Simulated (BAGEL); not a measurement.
**HBr (hydrogen bromide): HF/6-31G(d) (density fitting with cc-pvqz-jkfit, spherical functions)**

What is the vertical singlet–triplet gap of HBr (hydrogen bromide) at HF/6-31G* (density fitting with cc-pvqz-jkfit, spherical functions)? 

The results are computed with BAGEL 1.2.2.

15 further runs of the same task are left out: 2 that didn't finish, 13 set aside as unsound or not needed.

**What was measured.**

From NIST CCCBDB, for the gas: dipole moment 0.83 D.

How close the calculation comes is told below.

**1. The system as given**

The species is HBr (2 atoms), meant as a singlet with charge 0. As SMILES, `Br`. The shape is that of a PBE0-D4/def2-TZVP optimisation.

Bond lengths: Br1–H2 1.420 Å.

**2. The energy at HF/6-31G(d) (density fitting with cc-pvqz-jkfit, spherical functions)**

input.json reads:

```json
{ "bagel" : [

{
  "title" : "molecule",
  "basis" : "6-31gs.json",
  "df_basis" : "cc-pvqz-jkfit",
  "angstrom" : true,
  "geometry" : [
    { "atom" : "Br", "xyz" : [      -0.603220,       0.217960,      -0.305050 ] },
    { "atom" : "H", "xyz" : [       0.603220,      -0.217960,       0.305050 ] }
  ]
},

{
  "title" : "hf"
},

{
  "title" : "print",
  "file" : "orbitals.molden",
  "orbitals" : true
}

]}
```

The basis set 6-31G* is read from a file made from the Basis Set Exchange's data (not shown).

Started as:

```console
$ BAGEL_NUM_THREADS=1 BAGEL input.json > input.out
```

Log:

```text
* using 1 threads per process

  ===============================================================
  ===============================================================

  *** Geometry ***

  { "atom" : "Br", "xyz" : [     -1.139921,      0.411885,     -0.576461 ] },
  { "atom" : "H", "xyz" : [      1.139921,     -0.411885,      0.576461 ] },

  Number of auxiliary basis functions:      269

  Since a DF basis is specified, we compute 2- and 3-index integrals:
    o Being stored without compression. Storage requirement is 0.002 GB

  Number of basis functions:       34
  Number of electrons      :       36

    * METHOD: MOLECULE                             0.06

  *** RHF ***

  === Nuclear Repulsion ===
    13.0387500075

      * DIIS with orbital gradients will be used.

  === RHF iteration (6-31gs.json) ===
      0      -2572.66063904          0.01213670           0.01
      1      -2572.67845164          0.00412788           0.01
      2      -2572.68006448          0.00125050           0.01
      3      -2572.68023868          0.00028540           0.01
      4      -2572.68025290          0.00004675           0.01
      5      -2572.68025341          0.00000779           0.01
      6      -2572.68025343          0.00000141           0.01
      7      -2572.68025343          0.00000029           0.01
      8      -2572.68025343          0.00000003           0.01
      9      -2572.68025343          0.00000001           0.01
    * SCF iteration converged.

    * Permanent dipole moment:
           (   -0.381408,     0.137813,    -0.192879) a.u.

    * METHOD: HF                                   0.18

    * METHOD: PRINT                                0.00

  ===============================================================
```

Wall time 0.5 s (1 thread of Arm Neoverse V2, shared host); peak memory 0.14 GiB.

**3. The triplet at the same level**

job.json reads:

```json
{ "bagel": [

{
  "title": "molecule",
  "basis": "6-31gs.json",
  "df_basis": "cc-pvqz-jkfit",
  "angstrom": true,
  "geometry": [
    { "atom": "Br", "xyz": [      -0.603220,       0.217960,      -0.305050 ] },
    { "atom": "H", "xyz": [       0.603220,      -0.217960,       0.305050 ] }
  ]
},

{ "title": "uhf", "nopen": 2 },

{ "title": "print", "file": "orbitals.molden", "orbitals": true }

]}
```

The basis set 6-31G* is read from a file made from the Basis Set Exchange's data (not shown).

Started as:

```console
$ BAGEL_NUM_THREADS=1 BAGEL job.json > job.out
```

Log:

```text
* using 1 threads per process

  ===============================================================
  ===============================================================

  *** Geometry ***

  { "atom" : "Br", "xyz" : [     -1.139921,      0.411885,     -0.576461 ] },
  { "atom" : "H", "xyz" : [      1.139921,     -0.411885,      0.576461 ] },

  Number of auxiliary basis functions:      269

  Since a DF basis is specified, we compute 2- and 3-index integrals:
    o Being stored without compression. Storage requirement is 0.002 GB

  Number of basis functions:       34
  Number of electrons      :       36

    * METHOD: MOLECULE                             0.06

  *** Open-shell HF ***

  === Nuclear Repulsion ===
    13.0387500075

      * DIIS with orbital gradients will be used.

  === UHF iteration (6-31gs.json) ===
      0      -2572.44194083          0.00860298           0.02
      1      -2572.45430790          0.00199848           0.02
      2      -2572.45561060          0.00072375           0.02
      3      -2572.45585367          0.00034813           0.02
      4      -2572.45590337          0.00014260           0.02
      5      -2572.45591316          0.00003199           0.02
      6      -2572.45591363          0.00000595           0.02
      7      -2572.45591365          0.00000124           0.02
      8      -2572.45591365          0.00000035           0.02
      9      -2572.45591365          0.00000006           0.02
     10      -2572.45591365          0.00000002           0.02
     11      -2572.45591365          0.00000001           0.02
    * SCF iteration converged.

    * S^2 (UHF) is 2.0094

    * Permanent dipole moment:
           (    0.206505,    -0.074616,     0.104430) a.u.

    * METHOD: UHF                                  0.34

    * METHOD: PRINT                                0.00

  ===============================================================
```

It took 0.65 s on 1 thread of Arm Neoverse V2, shared host; peak memory 0.14 GiB.

**4. Outcome**

Level: HF/6-31G* (density fitting with cc-pvqz-jkfit, spherical functions).

| quantity | value |
| --- | --- |
| singlet: total energy | -2572.68025 Eh |
| singlet: dipole moment | 1.14 D |
| singlet: HOMO energy | -11.80 eV |
| singlet: LUMO energy | 3.88 eV |
| singlet: HOMO–LUMO gap | 15.68 eV |
| triplet: total energy | -2572.45591 Eh |
| triplet: dipole moment | 0.62 D |
| triplet: ⟨S²⟩ | 2.009 |
| vertical energy of the triplet above the singlet | 6.105 eV |

At this shape the triplet lies 6.10 eV (141 kcal/mol) above the singlet. At HF/6-31G*: Experiment gives 0.83 D for the dipole moment (NIST CCCBDB), so the computed value is 0.31 D (38 %) too high.
